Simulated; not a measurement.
# Sn2Ir: lattice vibrations and screening

Aim: for Sn2Ir, find the equilibrium cell, tighten the relaxation for response calculations and compute the phonons at Γ and, if it has a gap, its response to an electric field.

Computed with an electronic-structure code (DFT PBEsol, scalar-relativistic, plane waves, PAW, unless a step's input says otherwise).

## (1) The starting structure

Symmetry: Fm-3m, No. 225, cubic system. Conventional cell: a = 6.338 Å, b = 6.338 Å, c = 6.338 Å, α = 90.00°, β = 90.00°, γ = 90.00°. Around Sn (site symmetry -43m) lie 4 Ir at 2.74 Å. Ir (site symmetry m-3m) has 8 Sn at 2.74 Å as nearest neighbours.

As a file:

```
CELL_PARAMETERS angstrom
0.00000 3.16900 3.16900
3.16900 0.00000 3.16900
3.16900 3.16900 0.00000
ATOMIC_POSITIONS crystal
Sn 0.25000 0.25000 0.25000
Sn 0.75000 0.75000 0.75000
Ir 0.00000 0.00000 0.00000
```

Source of the structure: the Crystallography Open Database.

## (2) Probe: one point at the start

File input.yaml:

```yaml
crystal:
  lattice:
    - [0.0, 3.169, 3.169]
    - [3.169, 0.0, 3.169]
    - [3.169, 3.169, 0.0]
  atoms:
    - { symbol: Sn, position: [0.25, 0.25, 0.25] }
    - { symbol: Sn, position: [0.75, 0.75, 0.75] }
    - { symbol: Ir, position: [0.0, 0.0, 0.0] }
basis:
  ecutwfc: 420
kpoints:
  mp_grid: { grid: [6, 6, 6] }
hamiltonian:
  xc: pbesol
scf:
  occupations: { method: gaussian, width: 0.1 }
output:
  forces: true
  stress: true
  eigenvalues: true
```

Started as:

```
$ dft run input.yaml --threads 1 --pin off --max-ram 2560MiB --backend cpu --events-out ev --progress --plain --runs-dir out
```

The log of the run, shortened:

```text
[...]
SCF converged after 6 iterations
Free energy (F): -23699.476477 eV
[...]
E sigma→0 (E₀):  -23699.470287 eV
Entropy (-TS):   -0.012379 eV (-4.126 meV/atom)
Fermi energy:    14.669359 eV
[...]
--- Forces (eV/Å), atoms counted from 1 ---
  atom   1  Sn     0.00000000    -0.00000000     0.00000000
  atom   2  Sn     0.00000000     0.00000000    -0.00000000
  atom   3  Ir    -0.00000000     0.00000000     0.00000000
[...]
--- Stress (GPa, compression-positive) ---
        0.451567      -0.000000       0.000000
        0.000000       0.451567       0.000000
        0.000000       0.000000       0.451567
  P = ⅓ Tr σ = 0.4516 GPa (4.516 kbar)
--- Band table (eV; the first three rows and the last of 16) ---
  k-point 0: bands = ["-76.9041", "-33.8170", "-33.8170", "-33.8170", "-6.8077", "-6.8077", "-6.6881", "-6.6881", "-6.6881", "-6.5270", "-6.5270", "-6.5270", "-6.3912", "-6.3912", "3.0645", "10.2308", "10.2308", "10.2308", "12.4289", "12.4955", "12.4955", "18.2513", "18.2513", "18.2513", [...]
[...]
```

Wall time 1.1 s (1 thread of an x86-64 CPU, shared host); peak memory 0.36 GiB.

The probe gives pressure 0.5 GPa, largest force 0.00 eV/Å, gap on this mesh none (metal). The gap decides the next run's mesh: 12×12×12 points.

## (3) The relaxation

input.yaml: that of step 2 with these lines changed.

```diff
@@ -12,3 +12,3 @@
 kpoints:
-  mp_grid: { grid: [6, 6, 6] }
+  mp_grid: { grid: [12, 12, 12] }
 hamiltonian:
@@ -21 +21,6 @@
   eigenvalues: true
+relax:
+  adjacent_minimum: "off"
+  f_tol: 0.005
+  max_steps: 80
+  cell: { stress_tol: 0.05 }
```

Started as:

```
$ dft run input.yaml --threads 1 --pin off --max-ram 2560MiB --backend cpu --events-out ev --progress --plain --runs-dir out
```

The log of the run:

```text
Warning: RAYON_NUM_THREADS=1 ignored (pool sized by the plan → 1); use --threads N
Engine: dft, x86_64-unknown-linux-gnu
Pseudopotentials: kind: paw
Pseudopotential: Sn, paw, valence charge 14, recommended cutoff 420 eV (normal), Sn.paw
Pseudopotential: Ir, paw, valence charge 17, recommended cutoff 420 eV (normal), Ir.paw
Functional definition: PBEsol
  exchange = pbesol_x
  correlation = pbesol_c
Crystal: 3 atoms, lattice volume = 63.650 Å³
Basis set: ecut = 420 eV, 1243 PW (Γ), exchange–correlation on 60×60×60 points (8 copies of the dense FFT grid, shifted against one another)
Bands: 27, of which v1, the nominal top of the filled ones, is band 23 counted from 1 (22 counted from 0)
Symmetry: 48 space group operations
Space group: Fm-3m (ITA 225), of the structure as read, at distance tolerance 4.0e-5 Å
k-points: 72 of 1728
Non-local potential: Sn, projectors of the file, l = 0: 2, l = 1: 2, l = 2: 2, l = 3: 2
Non-local potential: Ir, projectors of the file, l = 0: 3, l = 1: 2, l = 2: 2, l = 3: 1
PAW form: soft (Blöchl's): semilocal exchange-correlation on the pseudo side does not see the compensation charge
PAW frozen core: Sn, regenerated for the run's functional, and the local potential with it (the file was generated under x = pbe(κ = 0.804, μ = 0.2195149727645171), c = pbe(β = 0.06672455060314922))
PAW frozen core: Ir, regenerated for the run's functional, and the local potential with it (the file was generated under x = pbe(κ = 0.804, μ = 0.2195149727645171), c = pbe(β = 0.06672455060314922))
PAW one-centre angular grid: Sn, 590 points (default); XC on 64 Gauss nodes
PAW one-centre angular grid: Ir, 590 points (default); XC on 64 Gauss nodes
Initial density: superposition of atomic densities (neutral atoms: chi_scale 0, normalization atom), corrected by the library's trained network
Initial wavefunctions: pseudopotential atomic-orbital guess
Functional: x = pbesol(κ = 0.804, μ = 0.12345679012345678), c = pbesol(β = 0.046)
SCF iter   1: F=—  HF=-23699.470908 eV  |F-HF|=—  |Δ(HF+E_count)|=         —  Δρ=3.74e-3  dr2=4.32e-3  ethr=1.77e-3  ⟨swp⟩=6.0  Hψ=8260  notcnv=0
preconditioner: auto → LDOS  [metal: Δε(μ)=0.014 eV  Ē_g=16.925 eV  σ=0.100 eV  W_gap=0.08  n_scr=14 (ndim 8)  ℏωp=28.3 eV  f_vac=0.036  D(μ)=1.84/eV (n_scr^D=14)  β→1.0]
SCF iter   2: F=—  HF=-23699.471107 eV  |F-HF|=—  |Δ(HF+E_count)|=   1.99e-4  Δρ=1.74e-3  dr2=1.46e-3  ethr=9.61e-6  ⟨swp⟩=2.0  Hψ=3928  notcnv=0
SCF iter   3: F=—  HF=-23699.470130 eV  |F-HF|=—  |Δ(HF+E_count)|=   9.77e-4  Δρ=2.86e-4  dr2=2.96e-5  ethr=3.24e-6  ⟨swp⟩=2.0  Hψ=3210  notcnv=0
SCF iter   4: F=—  HF=-23699.470134 eV  |F-HF|=—  |Δ(HF+E_count)|=   3.58e-6  Δρ=3.11e-5  dr2=4.97e-7  ethr=6.58e-8  ⟨swp⟩=2.0  Hψ=3189  notcnv=0
iter 5 did not close the SCF: its close was put off for the readings that it lacked (scf_convergence_deferred on its scf_iter line)
SCF iter   5: F=-23699.470134 eV  HF=-23699.470134 eV  |F-HF|=6.27e-8  |Δ(HF+E_count)|=   2.59e-7  Δρ=1.02e-5  dr2=7.54e-8  ethr=1.10e-9  ⟨swp⟩=3.0  Hψ=3614  notcnv=0
SCF iter   6: F=-23699.470134 eV  HF=-23699.470134 eV  |F-HF|=6.84e-10  |Δ(HF+E_count)|=   1.56e-8  Δρ=1.54e-6  dr2=1.40e-9  ethr=1.68e-10  ⟨swp⟩=4.2  Hψ=8520  notcnv=0
SCF 1 converged in 6 iterations: F = -23699.470134 eV  dr2 = 1.40e-9
relax step   1: F+E_penalty+E_count = -23699.47013395 eV  Δ(F+E_penalty+E_count) = +0.000e0 eV  max|allowed force component| = 3.701e-17 eV/Å  Δτ_max = 0.0000 Å  P = +0.559 GPa  Ω = 63.650 Å³  (6 SCF iters, dr2 threshold 1.00e-7 eV, accepted)
Crystal: 3 atoms, lattice volume = 64.453 Å³
Initial density: handed on by an earlier stage of this run
Initial wavefunctions: those handed on with the density
iter 1 solved again at ethr=8.38e-7 eV; its pass at ethr=3.10e-3 eV (dr2=3.77e-4 eV) is discarded
SCF iter   1: F=—  HF=-23699.468624 eV  |F-HF|=—  |Δ(HF+E_count)|=         —  Δρ=6.16e-4  dr2=3.83e-4  ethr=8.38e-7  ⟨swp⟩=2.4  Hψ=10058  notcnv=0
preconditioner: auto → LDOS  [metal: Δε(μ)=0.005 eV  Ē_g=16.891 eV  σ=0.100 eV  W_gap=0.03  n_scr=14 (ndim 8)  ℏωp=28.1 eV  f_vac=0.036  D(μ)=1.85/eV (n_scr^D=14)  β→1.0]
SCF iter   2: F=—  HF=-23699.468565 eV  |F-HF|=—  |Δ(HF+E_count)|=   5.98e-5  Δρ=1.12e-4  dr2=4.16e-6  ethr=8.38e-7  ⟨swp⟩=2.0  Hψ=2471  notcnv=0
SCF iter   3: F=—  HF=-23699.468567 eV  |F-HF|=—  |Δ(HF+E_count)|=   2.73e-6  Δρ=2.27e-5  dr2=2.96e-7  ethr=6.67e-10  ⟨swp⟩=7.1  Hψ=9024  notcnv=0
SCF iter   4: F=-23699.468567 eV  HF=-23699.468567 eV  |F-HF|=7.23e-8  |Δ(HF+E_count)|=   6.82e-8  Δρ=1.10e-5  dr2=5.74e-8  ethr=6.58e-10  ⟨swp⟩=3.1  Hψ=7545  notcnv=0
SCF 2 converged in 4 iterations: F = -23699.468567 eV  dr2 = 5.74e-8
relax step   2: F+E_penalty+E_count = -23699.46856711 eV  Δ(F+E_penalty+E_count) = +1.567e-3 eV  max|allowed force component| = 6.399e-17 eV/Å  Δτ_max = 0.0000 Å  P = -0.996 GPa  Ω = 64.453 Å³  energy of the carried Pulay correction = -4.205e-4 eV  (4 SCF iters, dr2 threshold 3.00e-7 eV, rejected (line search))
Crystal: 3 atoms, lattice volume = 63.936 Å³
iter 1 solved again at ethr=3.62e-7 eV; its pass at ethr=3.10e-3 eV (dr2=1.63e-4 eV) is discarded
SCF iter   1: F=—  HF=-23699.470497 eV  |F-HF|=—  |Δ(HF+E_count)|=         —  Δρ=3.90e-4  dr2=1.54e-4  ethr=3.62e-7  ⟨swp⟩=3.0  Hψ=9871  notcnv=0
preconditioner: auto → LDOS  [metal: Δε(μ)=0.012 eV  Ē_g=16.932 eV  σ=0.100 eV  W_gap=0.07  n_scr=14 (ndim 8)  ℏωp=28.2 eV  f_vac=0.036  D(μ)=1.85/eV (n_scr^D=14)  β→1.0]
SCF iter   2: F=—  HF=-23699.470473 eV  |F-HF|=—  |Δ(HF+E_count)|=   2.39e-5  Δρ=7.54e-5  dr2=1.88e-6  ethr=3.42e-7  ⟨swp⟩=2.0  Hψ=2486  notcnv=0
SCF iter   3: F=—  HF=-23699.470473 eV  |F-HF|=—  |Δ(HF+E_count)|=   2.54e-7  Δρ=2.50e-5  dr2=3.03e-7  ethr=4.18e-9  ⟨swp⟩=2.0  Hψ=3270  notcnv=0
SCF iter   4: F=—  HF=-23699.470473 eV  |F-HF|=—  |Δ(HF+E_count)|=   1.67e-7  Δρ=7.86e-6  dr2=2.77e-8  ethr=6.74e-10  ⟨swp⟩=2.1  Hψ=3483  notcnv=0
SCF iter   5: F=—  HF=-23699.470473 eV  |F-HF|=—  |Δ(HF+E_count)|=   1.16e-8  Δρ=1.18e-6  dr2=5.65e-10  ethr=6.16e-11  ⟨swp⟩=2.0  Hψ=3260  notcnv=0
SCF iter   6: F=-23699.470473 eV  HF=-23699.470473 eV  |F-HF|=7.28e-12  |Δ(HF+E_count)|=  8.37e-11  Δρ=1.32e-7  dr2=9.58e-12  ethr=1.00e-12  ⟨swp⟩=6.8  Hψ=9305  notcnv=0
SCF 3 converged in 6 iterations: F = -23699.470473 eV  dr2 = 9.58e-12
relax step   3: F+E_penalty+E_count = -23699.47047253 eV  Δ(F+E_penalty+E_count) = -3.386e-4 eV  max|allowed force component| = 1.342e-16 eV/Å  Δτ_max = 0.0000 Å  P = -0.009 GPa  Ω = 63.936 Å³  energy of the carried Pulay correction = -1.505e-4 eV  (6 SCF iters, accepted)
Basis set: ecut = 420 eV, 1243 PW (Γ), exchange–correlation on 64×64×64 points (8 copies of the dense FFT grid, shifted against one another)
Initial wavefunctions: pseudopotential atomic-orbital guess (no wavefunctions were taken with the density)
iter 1 solved again at ethr=1.49e-8 eV; its pass at ethr=3.10e-3 eV (dr2=6.69e-6 eV) is discarded
SCF iter   1: F=—  HF=-23699.470612 eV  |F-HF|=—  |Δ(HF+E_count)|=         —  Δρ=7.39e-6  dr2=6.00e-9  ethr=1.49e-8  ⟨swp⟩=4.0  Hψ=14406  notcnv=0
preconditioner: auto → LDOS  [metal: Δε(μ)=0.012 eV  Ē_g=16.934 eV  σ=0.100 eV  W_gap=0.07  n_scr=14 (ndim 8)  ℏωp=28.2 eV  f_vac=0.035  D(μ)=1.85/eV (n_scr^D=14)  β→1.0]
SCF iter   2: F=—  HF=-23699.470613 eV  |F-HF|=—  |Δ(HF+E_count)|=   7.51e-7  Δρ=2.01e-6  dr2=1.82e-9  ethr=1.33e-11  ⟨swp⟩=2.7  Hψ=3722  notcnv=0
SCF iter   3: F=—  HF=-23699.470613 eV  |F-HF|=—  |Δ(HF+E_count)|=  9.20e-10  Δρ=4.46e-7  dr2=8.04e-11  ethr=4.04e-12  ⟨swp⟩=2.0  Hψ=3560  notcnv=0
SCF iter   4: F=-23699.470613 eV  HF=-23699.470613 eV  |F-HF|=3.64e-12  |Δ(HF+E_count)|=  4.73e-11  Δρ=6.36e-8  dr2=1.88e-12  ethr=1.00e-12  ⟨swp⟩=6.8  Hψ=9527  notcnv=0
SCF 4 converged in 4 iterations: F = -23699.470613 eV  dr2 = 1.88e-12
relax step   4: F+E_penalty+E_count = -23699.47061274 eV  Δ(F+E_penalty+E_count) = -1.402e-4 eV  max|allowed force component| = 9.098e-17 eV/Å  Δτ_max = 0.0000 Å  P = -0.010 GPa  Ω = 63.936 Å³  stress off target by 9.84e-3 GPa  SCF on the basis re-selected at this cell (its energy is not comparable with the rows above)  (4 SCF iters)
basis re-selected at this cell: Δ(F+E_penalty+E_count) = -1.402e-4 eV, ΔP = -0.001 GPa vs the last step (what re-selecting the basis moved, of the pressure what is left beyond the Pulay correction that the steps carried, after the strain that the cell walked since its last selection, with what the two solves' SCF thresholds leave and, on support functions, any second-order correction that the steps lacked; it is no measure of the basis error at this ecutwfc). The dense FFT grid was sized anew with the basis: this SCF ran on 32×32×32 points, the steps before it on 30×30×30, so part of this shift can come from that change (see relax.cell in the input reference). This SCF's stress stands 9.84e-3 GPa from its target on what of the cell is left free (relax.cell.stress_tol is 5.00e-2 GPa) and its largest allowed force component is 9.10e-17 eV/Å (relax.f_tol is 5.00e-3 eV/Å): within both
SCF converged after 4 iterations
Free energy (F): -23699.470613 eV
Harris-Foulkes:  -23699.470613 eV  (|F-HF|=3.64e-12)
Internal energy: -23699.461357 eV  (E = F + TS)
E sigma→0 (E₀):  -23699.465985 eV
Entropy (-TS):   -0.009256 eV (-3.085 meV/atom)
Fermi energy:    14.548447 eV
--- Per-component energies (eV) ---
  E_band       = -310.957358
  E_kinetic    = 1003.121491
  E_local      = -3273.245455  (includes V_loc(G=0)·N_el)
  E_nonlocal   = 17.449539
  E_hartree    = 1695.237016
  E_xc         = -1025.195972
  E_vxc        = -494.390991  (∫ρ·V_xc dr)
  E_paw        = -17225.622411  (= ΣΔE_a)
  E_vpaw       = -954.366117  (= ΣTr[D̂ρ^β])
  E_aug_tail   = 0.000061  (compensation charges beyond the density's cutoff)
  E_ewald      = -4892.040591
  E_core_change = 0.834964  (= ΣΔE_core)
  E_smearing   = -0.009256  (= −TS)
  E_closure    = -0.000000  (closes the sum)
  Σ components = -23699.470613   (vs F -23699.470613, Δ=0.00e0)
--- Forces (eV/Å), atoms counted from 1 ---
  atom   1  Sn     0.00000000     0.00000000     0.00000000
  atom   2  Sn    -0.00000000    -0.00000000    -0.00000000
  atom   3  Ir    -0.00000000     0.00000000    -0.00000000
  max |Σ_I F_I| component: 1.85e-17 eV/Å
--- Stress (GPa, compression-positive) ---
       -0.009839       0.000000       0.000000
        0.000000      -0.009839       0.000000
        0.000000       0.000000      -0.009839
  P = ⅓ Tr σ = -0.0098 GPa (-0.098 kbar)
--- Band table (eV; the first three rows and the last of 72) ---
  k-point 0: bands = ["-76.9710", "-33.8826", "-33.8826", "-33.8826", "-6.8874", "-6.8874", "-6.7693", "-6.7693", "-6.7693", "-6.6105", "-6.6105", "-6.6105", "-6.4767", "-6.4767", "3.0153", "10.1743", "10.1743", "10.1743", "12.3191", "12.4312", "12.4312", "18.1528", "18.1528", "18.1528", "18.4825", "18.4825", "18.4825"]
  k-point 1: bands = ["-76.9710", "-33.8827", "-33.8826", "-33.8826", "-6.8805", "-6.8805", "-6.7689", "-6.7666", "-6.7666", "-6.6130", "-6.6130", "-6.6119", "-6.4840", "-6.4840", "3.1013", "9.8109", "10.2188", "10.2188", "12.3972", "12.3972", "12.7276", "16.7823", "17.5988", "17.5988", "18.5550", "18.6619", "18.6619"]
  k-point 2: bands = ["-76.9710", "-33.8830", "-33.8827", "-33.8827", "-6.8603", "-6.8603", "-6.7662", "-6.7584", "-6.7584", "-6.6205", "-6.6205", "-6.6172", "-6.5052", "-6.5052", "3.3567", "9.1049", "10.3418", "10.3418", "12.3192", "12.3192", "13.4894", "15.2690", "16.8241", "16.8241", "18.1215", "18.7054", "18.7054"]
  k-point 71: bands = ["-76.9710", "-33.8835", "-33.8835", "-33.8829", "-6.7935", "-6.7935", "-6.7563", "-6.7341", "-6.6843", "-6.6843", "-6.6531", "-6.6343", "-6.5767", "-6.5767", "6.8438", "6.8438", "8.8719", "9.6835", "12.0648", "12.0648", "12.1001", "12.5541", "13.7539", "17.9326", "17.9326", "20.0145", "20.4045"]
--- Relaxed structure (3 steps of the walk, 2 accepted, 1 SCFs on fresh bases) ---
  F+E_penalty+E_count = -23699.47061274 eV   max|allowed force component| = 9.098e-17 eV/Å   (the final SCF, on the basis selected at the relaxed cell)
  cell:  # Å, volume = 63.9361 Å³
    - [1.528611609868677e-34, 3.1737454588278324, 3.1737454588278324]
    - [3.1737454588278324, 7.643058049343384e-35, 3.1737454588278324]
    - [3.1737454588278324, 3.1737454588278324, 7.643058049343384e-35]
  atoms:
    - { symbol: Sn, position: [0.25, 0.25, 0.25] }
    - { symbol: Sn, position: [0.75, 0.75, 0.75] }
    - { symbol: Ir, position: [3.8194808204271586e-35, -5.170015475163834e-35, -4.283727107992891e-35] }
```

It took 15 s on 1 thread of an x86-64 CPU, shared host; peak memory 0.48 GiB.

Relaxation path:

| step | E - E(step 1) (eV/cell) | largest force component (eV/Å) | pressure (GPa) | volume (Å³) |
| --- | --- | --- | --- | --- |
| 1 | 0.0000 | 0.0000 | 0.56 | 63.65 |
| 2 | 0.0016 | 0.0000 | -1.00 | 64.45 |
| 3 | -0.0003 | 0.0000 | -0.01 | 63.94 |
| 4 | -0.0005 | 0.0000 | -0.01 | 63.94 |

Step 1 is the start. Step 4 repeats the geometry before it on a plane-wave basis chosen anew for that cell, so its energy need not be comparable with the rows above. Step 2 was tried and not accepted.

Lengths and angles in the start's conventional setting:

|  | before | after | change |
| --- | --- | --- | --- |
| a (Å) | 6.338 | 6.347 | +0.1 % |
| b (Å) | 6.338 | 6.347 | +0.1 % |
| c (Å) | 6.338 | 6.347 | +0.1 % |
| volume (Å³/atom) | 21.22 | 21.31 | +0.4 % |
| shortest distance (Å) | 2.744 | 2.749 | +0.1 % |
| space group (0.01 Å) | Fm-3m | Fm-3m | same |

Forces and stress were held to the start's 48 operations: a distortion of lower symmetry was not tested.

## (4) Relaxing to 0.001 eV/Å, with the smearing for a metal

Response runs need a geometry at rest under their own mesh and occupations; hence this stricter relaxation.

File input.yaml:

```yaml
crystal:
  lattice:
    - [0.0, 3.1737454588, 3.1737454588]
    - [3.1737454588, 0.0, 3.1737454588]
    - [3.1737454588, 3.1737454588, 0.0]
  atoms:
    - { symbol: Sn, position: [0.25, 0.25, 0.25] }
    - { symbol: Sn, position: [0.75, 0.75, 0.75] }
    - { symbol: Ir, position: [0.0, 0.0, 0.0] }
basis:
  ecutwfc: 420
kpoints:
  mp_grid: { grid: [12, 12, 12] }
hamiltonian:
  xc: pbesol
scf:
  occupations: { method: fermi_dirac, width: 0.15 }
output:
  forces: true
  stress: true
  eigenvalues: true
relax:
  adjacent_minimum: "off"
  f_tol: 0.001
  max_steps: 60
  cell: { stress_tol: 0.01 }
```

Started as:

```
$ dft run input.yaml --threads 1 --pin off --max-ram 2560MiB --backend cpu --events-out ev --progress --plain --runs-dir out
```

The log of the run, shortened:

```text
Warning: RAYON_NUM_THREADS=1 ignored (pool sized by the plan → 1); use --threads N
band count auto-derived: 28 (N_el = 45.0; filled up to band 23; 27 by the electrons, moments and atoms)
[...]
[... 4 set-up lines as earlier in the session ...]
[...]
Crystal: 3 atoms, lattice volume = 63.936 Å³
Basis set: ecut = 420 eV, 1243 PW (Γ), exchange–correlation on 64×64×64 points (8 copies of the dense FFT grid, shifted against one another)
Bands: 28, of which v1, the nominal top of the filled ones, is band 23 counted from 1 (22 counted from 0)
[... 2 set-up lines as earlier in the session ...]
k-points: 72 of 1728
[...]
  atom   3  Ir    -0.00000000     0.00000000     0.00000000
[...]
--- Stress (GPa, compression-positive) ---
       -0.001248       0.000000       0.000000
        0.000000      -0.001248       0.000000
        0.000000       0.000000      -0.001248
  P = ⅓ Tr σ = -0.0012 GPa (-0.012 kbar)
--- Band table (eV; the first three rows and the last of 72) ---
[...]
--- Relaxed structure (3 steps of the walk, 2 accepted, 1 SCFs on fresh bases) ---
  F+E_penalty+E_count = -23699.51853613 eV   max|allowed force component| = 1.264e-16 eV/Å   (the final SCF, on the basis selected at the relaxed cell)
  cell:  # Å, volume = 64.0186 Å³
    - [1.7833802115134564e-34, 3.1751092505506824, 3.1751092505506824]
    - [3.1751092505506824, -5.35014063454037e-34, 3.1751092505506824]
    - [3.1751092505506824, 3.1751092505506824, -4.585834829606031e-34]
  atoms:
    - { symbol: Sn, position: [0.24999999999999997, 0.24999999999999997, 0.24999999999999997] }
    - { symbol: Sn, position: [0.75, 0.75, 0.75] }
    - { symbol: Ir, position: [4.844909962765824e-35, -4.855445238575046e-35, -3.4884932023285314e-35] }
```

Run time: 14 s. Hardware: 1 thread of an x86-64 CPU, shared host; peak memory 0.46 GiB.

The steps of the relaxation:

```csv
step,E - E(step 1) (eV/cell),largest force component (eV/Å),pressure (GPa),volume (Å³)
1,0.0000,0.0000,0.16,63.94
2,0.0002,0.0000,-0.31,64.18
3,0.0000,0.0000,0.00,64.02
4,-0.0001,0.0000,0.00,64.02
```

Step 1 is the start. Step 4 repeats the geometry before it on a plane-wave basis chosen anew for that cell, so its energy need not be comparable with the rows above. Step 2 was tried and not accepted.

Lengths and angles in the start's conventional setting:

|  | before | after | change |
| --- | --- | --- | --- |
| a (Å) | 6.347 | 6.350 | 0.0 % |
| b (Å) | 6.347 | 6.350 | 0.0 % |
| c (Å) | 6.347 | 6.350 | 0.0 % |
| volume (Å³/atom) | 21.31 | 21.34 | +0.1 % |
| shortest distance (Å) | 2.749 | 2.750 | 0.0 % |
| space group (0.01 Å) | Fm-3m | Fm-3m | same |

Forces and stress were held to the start's 48 operations: a distortion of lower symmetry was not tested.

(Part 1 of 2 ends here.)
